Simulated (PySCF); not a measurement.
# O4Si4: levels of theory, part 4 of 4

The task, for O4Si4: compare levels of theory; the runs are relaxation and vibrations and intensities.

PySCF 2.14.0; relaxation, pbe, def2-tzvp, and further levels as typed in the inputs.

## (5) Vibrations and intensities: vibrations and intensities, b3lyp, def2-tzvp

It takes the final geometry of step 4.

The input, run.py:

```python
from pyscf import gto, dft
from pyscf.hessian import thermo
import numpy as np
mol = gto.M(atom="mol.xyz", basis="def2-tzvp", charge=1, spin=1, verbose=4)
mf = dft.UKS(mol, xc="b3lyp").density_fit().run(conv_tol=1e-9)
for i in range(6):  # look for a lower solution of the same spin
    mo, _, ok, _ = mf.stability(return_status=True)
    if ok: break
    mf.kernel(mf.make_rdm1(mo, mf.mo_occ))
print(f"converged SCF energy = {mf.e_tot:.10f}, stable: {ok}")
mol.verbose = 0; x = mol.atom_coords(); n = x.size; h = np.zeros((n, n + 3))
def point(d):
    m = mol.set_geom_(x + d.reshape(-1, 3), unit="Bohr", inplace=False); s = dft.UKS(m, xc="b3lyp").density_fit()
    s.grids.level = 4
    s.run(mf.make_rdm1(), conv_tol=1e-10); g = s.nuc_grad_method(); g.grid_response = True
    return np.append(g.kernel(), s.dip_moment(unit="AU", verbose=0))
for k in range(n): d = np.zeros(n); d[k] = 0.01; h[k] = (point(d) - point(-d)) / 0.02
H = (h[:, :n] + h[:, :n].T) / 2
f = thermo.harmonic_analysis(mol, H.reshape(mol.natm, 3, mol.natm, 3).transpose(0, 2, 1, 3))
print("harmonic vibrations: frequency (1/cm), infrared intensity (km/mol)")
for w, q in zip(f["freq_wavenumber"], f["norm_mode"]): t = q.ravel() @ h[:, n:]; print(f"  {w.real - w.imag:9.2f} {974.88 * t @ t:9.2f}")
```

Started as:

```
python run.py
```

Standard output:

```text
[INPUT] num. atoms = 8
[INPUT] num. electrons = 87
[INPUT] charge = 1
[INPUT] spin (= nelec alpha-beta = 2S) = 1
[INPUT] symmetry False subgroup None
[INPUT] Mole.unit = angstrom
[INPUT] Symbol           X                Y                Z      unit          X                Y                Z       unit  Magmom
[INPUT]  1 Si     2.164863050000  -0.009592890000  -0.541043840000 AA    4.090998261691  -0.018127934843  -1.022424678983 Bohr   0.0
[INPUT]  2 O      1.333232790000   1.316960370000   0.008125410000 AA    2.519444833390   2.488694416206   0.015354799550 Bohr   0.0
[INPUT]  3 Si     0.007728510000   2.152127390000   0.553923110000 AA    0.014604767251   4.066931352275   1.046762971967 Bohr   0.0
[INPUT]  4 O     -1.321702780000   1.329271520000  -0.006631990000 AA   -2.497656272276   2.511959117984  -0.012532644761 Bohr   0.0
[INPUT]  5 Si    -2.154303830000   0.006633260000  -0.559541210000 AA   -4.071044227802   0.012535044713  -1.057379642308 Bohr   0.0
[INPUT]  6 O     -1.330968430000  -1.328308220000  -0.018004800000 AA   -2.515165813142  -2.510138744809  -0.034024140928 Bohr   0.0
[INPUT]  7 Si    -0.007718170000  -2.168324170000   0.527146080000 AA   -0.014585227483  -4.097538830575   0.996161718838 Bohr   0.0
[INPUT]  8 O      1.326353970000  -1.337863040000  -0.003981560000 AA    2.506445747530  -2.528194737778  -0.007524057949 Bohr   0.0

nuclear repulsion = 656.405262030772
number of shells = 96
number of NR pGTOs = 436
number of NR cGTOs = 272
basis = def2-tzvp
ecp = {}

******** <class 'pyscf.df.df_jk.DFUKS'> ********
method = DFUKS
initial guess = minao
damping factor = 0
level_shift factor = 0
DIIS = <class 'pyscf.scf.diis.CDIIS'>
diis_start_cycle = 1
diis_space = 8
diis_damp = 0
SCF conv_tol = 1e-09
SCF conv_tol_grad = None
SCF max_cycles = 50
direct_scf = False
number electrons alpha = 44  beta = 43
XC library pyscf.dft.libxc version 7.0.0
    S. Lehtola, C. Steigemann, M. J.T. Oliveira, and M. A.L. Marques.,  SoftwareX 7, 1–5 (2018)
XC functionals = b3lyp
    P. J. Stephens, F. J. Devlin, C. F. Chabalowski, and M. J. Frisch.,  J. Phys. Chem. 98, 11623 (1994)
radial grids:
    Treutler-Ahlrichs [JCP 102, 346 (1995); DOI:10.1063/1.469408] (M4) radial grids

becke partition: Becke, JCP 88, 2547 (1988); DOI:10.1063/1.454033
pruning grids: <function nwchem_prune at 0x74194537dc60>
grids dens level: 3
symmetrized grids: False
atomic radii adjust function: <function treutler_atomic_radii_adjust at 0x74194537e980>
small_rho_cutoff = 0
Set gradient conv threshold to 3.16228e-05
tot grids = 133048
******** <class 'pyscf.df.df.DF'> ********
auxbasis = def2-tzvp-jkfit
init E= -1460.21028203196
[... the frontier-level lines of each cycle are left out ...]


cycle= 1 E= -1458.62885870989  delta_E= 1.58  |g|= 1.15  |ddm|= 1.99
cycle= 2 E= -1456.74568870148  delta_E= 1.88  |g|= 2.35  |ddm|= 1.74
cycle= 3 E= -1459.06185216618  delta_E= -2.32  |g|= 0.192  |ddm|= 1.37
cycle= 4 E= -1459.07910961833  delta_E= -0.0173  |g|= 0.0592  |ddm|= 0.229
cycle= 5 E= -1459.08001666981  delta_E= -0.000907  |g|= 0.0367  |ddm|= 0.102
cycle= 6 E= -1459.08070388066  delta_E= -0.000687  |g|= 0.0136  |ddm|= 0.0708
cycle= 7 E= -1459.08081949742  delta_E= -0.000116  |g|= 0.0021  |ddm|= 0.0213
cycle= 8 E= -1459.08082758112  delta_E= -8.08e-06  |g|= 0.000905  |ddm|= 0.00582
cycle= 9 E= -1459.08082994741  delta_E= -2.37e-06  |g|= 0.000731  |ddm|= 0.00349
cycle= 10 E= -1459.08083065055  delta_E= -7.03e-07  |g|= 0.000525  |ddm|= 0.00198
cycle= 11 E= -1459.08083126287  delta_E= -6.12e-07  |g|= 0.000254  |ddm|= 0.00198
cycle= 12 E= -1459.08083133325  delta_E= -7.04e-08  |g|= 0.000209  |ddm|= 0.000634
cycle= 13 E= -1459.08083141168  delta_E= -7.84e-08  |g|= 6.11e-05  |ddm|= 0.000928
cycle= 14 E= -1459.08083141318  delta_E= -1.51e-09  |g|= 5.28e-05  |ddm|= 0.000143
cycle= 15 E= -1459.08083141394  delta_E= -7.6e-10  |g|= 3.42e-05  |ddm|= 7.25e-05
cycle= 16 E= -1459.08083141457  delta_E= -6.31e-10  |g|= 1.64e-05  |ddm|= 6.45e-05
Extra cycle  E= -1459.0808314141  delta_E= 4.69e-10  |g|= 3.66e-05  |ddm|= 4.93e-05
converged SCF energy = -1459.0808314141  <S^2> = 0.7572661  2S+1 = 2.007253
uhf_internal: lowest eigs of H = [0.11053843 0.11064502 0.14738324]
<class 'pyscf.df.df_jk.DFUKS'> wavefunction is stable in the internal stability analysis
converged SCF energy = -1459.0808314141, stable: True
harmonic vibrations: frequency (1/cm), infrared intensity (km/mol)
      67.04      0.01
      72.04      0.02
      83.44      0.00
     137.32      8.23
     137.70      6.09
     138.60      1.88
     160.13    145.81
     162.92    141.96
     270.33     20.48
     431.83      0.00
     540.26      0.06
     550.42     69.81
     550.63     70.40
     615.80      0.01
     733.74    163.23
     735.50    158.49
     806.73      0.00
     888.34     10.19
```

Wall time 67 min (2 threads of Intel Xeon Platinum 8375C at 2.90GHz (Ice Lake), shared host).

Harmonic frequencies from the force constants, with isotope-averaged masses (PySCF's default) and rigid motions projected out (i: imaginary):

```csv
mode,cm⁻¹,IR (km/mol)
1,67,0.0
2,72,0.0
3,83,0.0
4,137,8.2
5,138,6.1
6,139,1.9
7,160,145.8
8,163,142.0
9,270,20.5
10,432,0.0
11,540,0.1
12,550,69.8
13,551,70.4
14,616,0.0
15,734,163.2
16,736,158.5
17,807,0.0
18,888,10.2
```

## (6) The runs side by side

What follows sums up all 4 parts.

| quantity | value |
| --- | --- |
| harmonic frequencies (step 3) | 58 to 869 cm⁻¹ |
| zero-point energy (step 3) | 0.441 eV |
| harmonic frequencies (step 5) | 67 to 888 cm⁻¹ |
| zero-point energy (step 5) | 0.439 eV |

What this shows: In step 3 all modes are real: a minimum. In step 5 all modes are real: a minimum.
